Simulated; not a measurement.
# H₂BrO (doublet): B2PLYP, PBE-QIDH, RPA-PBE over a scan of the distance Br1–H2 along a hydrogen transfer, cc-pVDZ, part 2 of 3

Gaussian basis; cc-pVDZ, all electrons in the functionals, frozen cores in the correlation of double hybrids and RPA. Earlier steps stand in the parts before.

**11. PBE-QIDH, 1.321 Å**

in.yaml

```yaml
crystal:
  periodic: [false, false, false]
  atoms:
    - {symbol: Br, position_ang: [-1.941215, 0.234988, 0.000000]}
    - {symbol: H, position_ang: [-0.620215, 0.234988, 0.000000]}
    - {symbol: O, position_ang: [1.154785, 0.234988, 0.000000]}
    - {symbol: H, position_ang: [1.406644, -0.704963, 0.000000]}
basis:
  gaussian: {orbitals: cc-pVDZ}
magnetization: {spin_polarized: true, initial_magnetization: 1}
hamiltonian: {xc: {name: PBE-QIDH}}
correlation: {electrons: outside_noble_gas}
```

Command:

```
dft run in.yaml --threads 1 --pin off --events-out ev --progress --plain --max-ram 2393MiB
```

The program printed, shortened:

```text
Functional definition: PBE-QIDH
  name "PBE-QIDH"
  cite "Brémond, Sancho-García, Pérez-Jiménez & Adamo, J. Chem. Phys. 141, 031101 (2014) doi:10.1063/1.4890314"
  cite "Perdew, Burke & Ernzerhof, Phys. Rev. Lett. 77, 3865 (1996) doi:10.1103/PhysRevLett.77.3865"
[...]
531 factors; integrals over basis functions are off by at most 1.5e-3 eV
[...]
mean field -72098.86265740 eV, -2649.5843322951 hartree, gradient 2.6e-6 eV, S^2 0.753598; 4 other end points of the search recorded, 0 dependent functions left out
15 core orbitals not correlated: weight in the atoms' cores, before any rotation towards them, 1.000 or more for the frozen orbitals, at most 0.000 for the correlated occupied ones
reference -72098.86266350 eV, -2649.5843325193 hartree; 8, 7 occupied and 28, 29 virtual orbitals, 531 factors
second order -8.47664463 eV of doubles, -0.00000000 eV of singles
Total energy: -72101.68821171 eV, -2649.6881695008 hartree
```

Wall time 8.5 s (1 thread of Arm Neoverse V1, shared host).

From the report: ⟨S²⟩ of the determinant 0.754 (pure doublet: 0.75).

**12. PBE-QIDH, 1.421 Å**

in.yaml

```yaml
crystal:
  periodic: [false, false, false]
  atoms:
    - {symbol: Br, position_ang: [-1.966115, 0.234988, 0.000000]}
    - {symbol: H, position_ang: [-0.545515, 0.234988, 0.000000]}
    - {symbol: O, position_ang: [1.129885, 0.234988, 0.000000]}
    - {symbol: H, position_ang: [1.381744, -0.704963, 0.000000]}
basis:
  gaussian: {orbitals: cc-pVDZ}
magnetization: {spin_polarized: true, initial_magnetization: 1}
hamiltonian: {xc: {name: PBE-QIDH}}
correlation: {electrons: outside_noble_gas}
```

Launched as before.

The program printed, shortened:

```text
Functional definition: PBE-QIDH
  name "PBE-QIDH"
  cite "Brémond, Sancho-García, Pérez-Jiménez & Adamo, J. Chem. Phys. 141, 031101 (2014) doi:10.1063/1.4890314"
  cite "Perdew, Burke & Ernzerhof, Phys. Rev. Lett. 77, 3865 (1996) doi:10.1103/PhysRevLett.77.3865"
[...]
533 factors; integrals over basis functions are off by at most 1.5e-3 eV
[...]
mean field -72099.01307272 eV, -2649.5898599562 hartree, gradient 3.3e-6 eV, S^2 0.753776; 4 other end points of the search recorded, 0 dependent functions left out
15 core orbitals not correlated: weight in the atoms' cores, before any rotation towards them, 1.000 or more for the frozen orbitals, at most 0.000 for the correlated occupied ones
reference -72099.01307879 eV, -2649.5898601792 hartree; 8, 7 occupied and 28, 29 virtual orbitals, 533 factors
second order -8.54044249 eV of doubles, -0.00000000 eV of singles
Total energy: -72101.85989295 eV, -2649.6944786700 hartree
```

Run time: 7.5 s. Hardware: 1 thread of Arm Neoverse V1, shared host.

From the report: ⟨S²⟩ of the determinant 0.754 (pure doublet: 0.75).

**13. PBE-QIDH, 1.519 Å**

in.yaml

```yaml
crystal:
  periodic: [false, false, false]
  atoms:
    - {symbol: Br, position_ang: [-1.990715, 0.234988, 0.000000]}
    - {symbol: H, position_ang: [-0.471715, 0.234988, 0.000000]}
    - {symbol: O, position_ang: [1.105285, 0.234988, 0.000000]}
    - {symbol: H, position_ang: [1.357144, -0.704963, 0.000000]}
basis:
  gaussian: {orbitals: cc-pVDZ}
magnetization: {spin_polarized: true, initial_magnetization: 1}
hamiltonian: {xc: {name: PBE-QIDH}}
correlation: {electrons: outside_noble_gas}
```

Launched as before.

The program printed, shortened:

```text
Functional definition: PBE-QIDH
  name "PBE-QIDH"
  cite "Brémond, Sancho-García, Pérez-Jiménez & Adamo, J. Chem. Phys. 141, 031101 (2014) doi:10.1063/1.4890314"
  cite "Perdew, Burke & Ernzerhof, Phys. Rev. Lett. 77, 3865 (1996) doi:10.1103/PhysRevLett.77.3865"
[...]
531 factors; integrals over basis functions are off by at most 1.5e-3 eV
[...]
mean field -72098.91224672 eV, -2649.5861546689 hartree, gradient 1.0e-6 eV, S^2 0.754049; 4 other end points of the search recorded, 0 dependent functions left out
15 core orbitals not correlated: weight in the atoms' cores, before any rotation towards them, 1.000 or more for the frozen orbitals, at most 0.000 for the correlated occupied ones
reference -72098.91225276 eV, -2649.5861548909 hartree; 8, 7 occupied and 28, 29 virtual orbitals, 531 factors
second order -8.60631441 eV of doubles, -0.00000000 eV of singles
Total energy: -72101.78102423 eV, -2649.6915802978 hartree
```

Wall time 8 s (1 thread of Arm Neoverse V1, shared host).

From the report: ⟨S²⟩ of the determinant 0.754 (pure doublet: 0.75).

From 1.421 Å: +1.8 kcal/mol.

**14. PBE-QIDH, 1.616 Å**

in.yaml

```yaml
crystal:
  periodic: [false, false, false]
  atoms:
    - {symbol: Br, position_ang: [-2.014965, 0.234988, 0.000000]}
    - {symbol: H, position_ang: [-0.398965, 0.234988, 0.000000]}
    - {symbol: O, position_ang: [1.081035, 0.234988, 0.000000]}
    - {symbol: H, position_ang: [1.332894, -0.704963, 0.000000]}
basis:
  gaussian: {orbitals: cc-pVDZ}
magnetization: {spin_polarized: true, initial_magnetization: 1}
hamiltonian: {xc: {name: PBE-QIDH}}
correlation: {electrons: outside_noble_gas}
```

Launched as before.

The program printed, shortened:

```text
Functional definition: PBE-QIDH
  name "PBE-QIDH"
  cite "Brémond, Sancho-García, Pérez-Jiménez & Adamo, J. Chem. Phys. 141, 031101 (2014) doi:10.1063/1.4890314"
  cite "Perdew, Burke & Ernzerhof, Phys. Rev. Lett. 77, 3865 (1996) doi:10.1103/PhysRevLett.77.3865"
[...]
531 factors; integrals over basis functions are off by at most 1.6e-3 eV
[...]
mean field -72098.68733126 eV, -2649.5778891782 hartree, gradient 8.3e-6 eV, S^2 0.754427; 5 other end points of the search recorded, 0 dependent functions left out
15 core orbitals not correlated: weight in the atoms' cores, before any rotation towards them, 1.000 or more for the frozen orbitals, at most 0.000 for the correlated occupied ones
reference -72098.68733727 eV, -2649.5778893991 hartree; 8, 7 occupied and 28, 29 virtual orbitals, 531 factors
second order -8.66511523 eV of doubles, -0.00000000 eV of singles
Total energy: -72101.57570901 eV, -2649.6840351028 hartree
```

Run time: 9.5 s. Hardware: 1 thread of Arm Neoverse V1, shared host.

From the report: ⟨S²⟩ of the determinant 0.754 (pure doublet: 0.75).

From 1.421 Å: +6.6 kcal/mol.

**15. PBE-QIDH, 1.714 Å**

in.yaml

```yaml
crystal:
  periodic: [false, false, false]
  atoms:
    - {symbol: Br, position_ang: [-2.039465, 0.234988, 0.000000]}
    - {symbol: H, position_ang: [-0.325465, 0.234988, 0.000000]}
    - {symbol: O, position_ang: [1.056535, 0.234988, 0.000000]}
    - {symbol: H, position_ang: [1.308394, -0.704963, 0.000000]}
basis:
  gaussian: {orbitals: cc-pVDZ}
magnetization: {spin_polarized: true, initial_magnetization: 1}
hamiltonian: {xc: {name: PBE-QIDH}}
correlation: {electrons: outside_noble_gas}
```

The command is unchanged.

The program printed, shortened:

```text
Functional definition: PBE-QIDH
  name "PBE-QIDH"
  cite "Brémond, Sancho-García, Pérez-Jiménez & Adamo, J. Chem. Phys. 141, 031101 (2014) doi:10.1063/1.4890314"
  cite "Perdew, Burke & Ernzerhof, Phys. Rev. Lett. 77, 3865 (1996) doi:10.1103/PhysRevLett.77.3865"
[...]
532 factors; integrals over basis functions are off by at most 1.8e-3 eV
[...]
mean field -72098.41366386 eV, -2649.5678320869 hartree, gradient 6.2e-6 eV, S^2 0.754867; 4 other end points of the search recorded, 0 dependent functions left out
15 core orbitals not correlated: weight in the atoms' cores, before any rotation towards them, 1.000 or more for the frozen orbitals, at most 0.000 for the correlated occupied ones
reference -72098.41366983 eV, -2649.5678323063 hartree; 8, 7 occupied and 28, 29 virtual orbitals, 532 factors
second order -8.70640190 eV of doubles, -0.00000000 eV of singles
Total energy: -72101.31580380 eV, -2649.6744837625 hartree
```

It took 7.5 s on 1 thread of Arm Neoverse V1, shared host.

From the report: ⟨S²⟩ of the determinant 0.755 (pure doublet: 0.75).

From 1.421 Å: +12.5 kcal/mol.

**16. PBE-QIDH, 1.812 Å**

in.yaml

```yaml
crystal:
  periodic: [false, false, false]
  atoms:
    - {symbol: Br, position_ang: [-2.063965, 0.234988, 0.000000]}
    - {symbol: H, position_ang: [-0.251965, 0.234988, 0.000000]}
    - {symbol: O, position_ang: [1.032035, 0.234988, 0.000000]}
    - {symbol: H, position_ang: [1.283894, -0.704963, 0.000000]}
basis:
  gaussian: {orbitals: cc-pVDZ}
magnetization: {spin_polarized: true, initial_magnetization: 1}
hamiltonian: {xc: {name: PBE-QIDH}}
correlation: {electrons: outside_noble_gas}
```

Launched as before.

The program printed, shortened:

```text
Functional definition: PBE-QIDH
  name "PBE-QIDH"
  cite "Brémond, Sancho-García, Pérez-Jiménez & Adamo, J. Chem. Phys. 141, 031101 (2014) doi:10.1063/1.4890314"
  cite "Perdew, Burke & Ernzerhof, Phys. Rev. Lett. 77, 3865 (1996) doi:10.1103/PhysRevLett.77.3865"
[...]
534 factors; integrals over basis functions are off by at most 1.8e-3 eV
[...]
mean field -72098.40620812 eV, -2649.5675580935 hartree, gradient 1.7e-6 eV, S^2 0.813707; 9 other end points of the search recorded, 0 dependent functions left out
15 core orbitals not correlated: weight in the atoms' cores, before any rotation towards them, 1.000 or more for the frozen orbitals, at most 0.000 for the correlated occupied ones
reference -72098.40621432 eV, -2649.5675583212 hartree; 8, 7 occupied and 28, 29 virtual orbitals, 534 factors
second order -9.32258337 eV of doubles, -0.00000000 eV of singles
Total energy: -72101.51374211 eV, -2649.6817578612 hartree
```

It took 9.5 s on 1 thread of Arm Neoverse V1, shared host.

From the report: ⟨S²⟩ of the determinant 0.814 (pure doublet: 0.75).

From 1.421 Å: +8.0 kcal/mol.

**17. PBE-QIDH, 1.910 Å**

in.yaml

```yaml
crystal:
  periodic: [false, false, false]
  atoms:
    - {symbol: Br, position_ang: [-2.088465, 0.234988, 0.000000]}
    - {symbol: H, position_ang: [-0.178465, 0.234988, 0.000000]}
    - {symbol: O, position_ang: [1.007535, 0.234988, 0.000000]}
    - {symbol: H, position_ang: [1.259394, -0.704963, 0.000000]}
basis:
  gaussian: {orbitals: cc-pVDZ}
magnetization: {spin_polarized: true, initial_magnetization: 1}
hamiltonian: {xc: {name: PBE-QIDH}}
correlation: {electrons: outside_noble_gas}
```

The command is unchanged.

The program printed, shortened:

```text
Functional definition: PBE-QIDH
  name "PBE-QIDH"
  cite "Brémond, Sancho-García, Pérez-Jiménez & Adamo, J. Chem. Phys. 141, 031101 (2014) doi:10.1063/1.4890314"
  cite "Perdew, Burke & Ernzerhof, Phys. Rev. Lett. 77, 3865 (1996) doi:10.1103/PhysRevLett.77.3865"
[...]
532 factors; integrals over basis functions are off by at most 1.7e-3 eV
[...]
mean field -72098.74027504 eV, -2649.5798348264 hartree, gradient 1.3e-6 eV, S^2 0.782603; 11 other end points of the search recorded, 0 dependent functions left out
15 core orbitals not correlated: weight in the atoms' cores, before any rotation towards them, 1.000 or more for the frozen orbitals, at most 0.000 for the correlated occupied ones
reference -72098.74028118 eV, -2649.5798350521 hartree; 8, 7 occupied and 28, 29 virtual orbitals, 532 factors
second order -9.46935249 eV of doubles, -0.00000000 eV of singles
Total energy: -72101.89673201 eV, -2649.6958324806 hartree
```

It took 16 s on 1 thread of Arm Neoverse V1, shared host.

From the report: ⟨S²⟩ of the determinant 0.783 (pure doublet: 0.75).

From 1.421 Å: -0.8 kcal/mol.

**18. PBE-QIDH, 2.008 Å**

in.yaml

```yaml
crystal:
  periodic: [false, false, false]
  atoms:
    - {symbol: Br, position_ang: [-2.112965, 0.234988, 0.000000]}
    - {symbol: H, position_ang: [-0.104965, 0.234988, 0.000000]}
    - {symbol: O, position_ang: [0.983035, 0.234988, 0.000000]}
    - {symbol: H, position_ang: [1.234894, -0.704963, 0.000000]}
basis:
  gaussian: {orbitals: cc-pVDZ}
magnetization: {spin_polarized: true, initial_magnetization: 1}
hamiltonian: {xc: {name: PBE-QIDH}}
correlation: {electrons: outside_noble_gas}
```

Same command.

The program printed, shortened:

```text
Functional definition: PBE-QIDH
  name "PBE-QIDH"
  cite "Brémond, Sancho-García, Pérez-Jiménez & Adamo, J. Chem. Phys. 141, 031101 (2014) doi:10.1063/1.4890314"
  cite "Perdew, Burke & Ernzerhof, Phys. Rev. Lett. 77, 3865 (1996) doi:10.1103/PhysRevLett.77.3865"
[...]
531 factors; integrals over basis functions are off by at most 1.6e-3 eV
[...]
mean field -72099.28846951 eV, -2649.5999806015 hartree, gradient 5.4e-9 eV, S^2 0.754019; 5 other end points of the search recorded, 0 dependent functions left out
15 core orbitals not correlated: weight in the atoms' cores, before any rotation towards them, 1.000 or more for the frozen orbitals, at most 0.000 for the correlated occupied ones
reference -72099.28847597 eV, -2649.5999808388 hartree; 8, 7 occupied and 28, 29 virtual orbitals, 531 factors
second order -9.27876813 eV of doubles, -0.00000000 eV of singles
Total energy: -72102.38139868 eV, -2649.7136436519 hartree
```

It took 9 s on 1 thread of Arm Neoverse V1, shared host.

From the report: ⟨S²⟩ of the determinant 0.754 (pure doublet: 0.75).

From 1.421 Å: -12.0 kcal/mol.

**19. PBE-QIDH, 2.106 Å**

in.yaml

```yaml
crystal:
  periodic: [false, false, false]
  atoms:
    - {symbol: Br, position_ang: [-2.137465, 0.234988, 0.000000]}
    - {symbol: H, position_ang: [-0.031465, 0.234988, 0.000000]}
    - {symbol: O, position_ang: [0.958535, 0.234988, 0.000000]}
    - {symbol: H, position_ang: [1.210394, -0.704963, 0.000000]}
basis:
  gaussian: {orbitals: cc-pVDZ}
magnetization: {spin_polarized: true, initial_magnetization: 1}
hamiltonian: {xc: {name: PBE-QIDH}}
correlation: {electrons: outside_noble_gas}
```

Same command.

The program printed, shortened:

```text
Functional definition: PBE-QIDH
  name "PBE-QIDH"
  cite "Brémond, Sancho-García, Pérez-Jiménez & Adamo, J. Chem. Phys. 141, 031101 (2014) doi:10.1063/1.4890314"
  cite "Perdew, Burke & Ernzerhof, Phys. Rev. Lett. 77, 3865 (1996) doi:10.1103/PhysRevLett.77.3865"
[...]
531 factors; integrals over basis functions are off by at most 1.4e-3 eV
[...]
mean field -72099.70315177 eV, -2649.6152198935 hartree, gradient 1.2e-8 eV, S^2 0.753946; 4 other end points of the search recorded, 0 dependent functions left out
15 core orbitals not correlated: weight in the atoms' cores, before any rotation towards them, 1.000 or more for the frozen orbitals, at most 0.000 for the correlated occupied ones
reference -72099.70315816 eV, -2649.6152201284 hartree; 8, 7 occupied and 28, 29 virtual orbitals, 531 factors
second order -9.12482090 eV of doubles, -0.00000000 eV of singles
Total energy: -72102.74476513 eV, -2649.7269971228 hartree
```

Wall time 10 s (1 thread of Arm Neoverse V1, shared host).

From the report: ⟨S²⟩ of the determinant 0.754 (pure doublet: 0.75).

From 1.421 Å: -20.4 kcal/mol.

**20. RPA-PBE, 1.321 Å**

in.yaml

```yaml
crystal:
  periodic: [false, false, false]
  atoms:
    - {symbol: Br, position_ang: [-1.941215, 0.234988, 0.000000]}
    - {symbol: H, position_ang: [-0.620215, 0.234988, 0.000000]}
    - {symbol: O, position_ang: [1.154785, 0.234988, 0.000000]}
    - {symbol: H, position_ang: [1.406644, -0.704963, 0.000000]}
basis:
  gaussian: {orbitals: cc-pVDZ}
magnetization: {spin_polarized: true, initial_magnetization: 1}
hamiltonian: {xc: {name: PBE}}
correlation: {method: rpa, electrons: outside_noble_gas}
```

Same command.

The program printed, shortened:

```text
Functional definition: PBE
  name "PBE"
  cite "Perdew, Burke & Ernzerhof, Phys. Rev. Lett. 77, 3865 (1996) doi:10.1103/PhysRevLett.77.3865"
  parent pbe
[...]
531 factors; integrals over basis functions are off by at most 1.5e-3 eV
[...]
mean field -72109.79582652 eV, -2649.9861188494 hartree, gradient 5.2e-7 eV, S^2 0.751728; 10 other end points of the search recorded, 0 dependent functions left out
15 core orbitals not correlated: weight in the atoms' cores, before any rotation towards them, 1.000 or more for the frozen orbitals, at most 0.000 for the correlated occupied ones
reference -72064.28296689 eV, -2648.3135521077 hartree; 8, 7 occupied and 28, 29 virtual orbitals, 531 factors
Total energy: -72077.56285933 eV, -2648.8015791534 hartree
```

Run time: 11 s. Hardware: 1 thread of Arm Neoverse V1, shared host.

From the report: ⟨S²⟩ of the determinant 0.752 (pure doublet: 0.75).

**21. RPA-PBE, 1.421 Å**

in.yaml

```yaml
crystal:
  periodic: [false, false, false]
  atoms:
    - {symbol: Br, position_ang: [-1.966115, 0.234988, 0.000000]}
    - {symbol: H, position_ang: [-0.545515, 0.234988, 0.000000]}
    - {symbol: O, position_ang: [1.129885, 0.234988, 0.000000]}
    - {symbol: H, position_ang: [1.381744, -0.704963, 0.000000]}
basis:
  gaussian: {orbitals: cc-pVDZ}
magnetization: {spin_polarized: true, initial_magnetization: 1}
hamiltonian: {xc: {name: PBE}}
correlation: {method: rpa, electrons: outside_noble_gas}
```

The command is unchanged.

The program printed, shortened:

```text
Functional definition: PBE
  name "PBE"
  cite "Perdew, Burke & Ernzerhof, Phys. Rev. Lett. 77, 3865 (1996) doi:10.1103/PhysRevLett.77.3865"
  parent pbe
[...]
533 factors; integrals over basis functions are off by at most 1.5e-3 eV
[...]
mean field -72110.10790823 eV, -2649.9975876409 hartree, gradient 1.2e-6 eV, S^2 0.751722; 9 other end points of the search recorded, 0 dependent functions left out
15 core orbitals not correlated: weight in the atoms' cores, before any rotation towards them, 1.000 or more for the frozen orbitals, at most 0.000 for the correlated occupied ones
reference -72064.00490678 eV, -2648.3033335872 hartree; 8, 7 occupied and 28, 29 virtual orbitals, 533 factors
Total energy: -72077.80877788 eV, -2648.8106164935 hartree
```

It took 11 s on 1 thread of Arm Neoverse V1, shared host.

From the report: ⟨S²⟩ of the determinant 0.752 (pure doublet: 0.75).

[end of part 2 of 3]
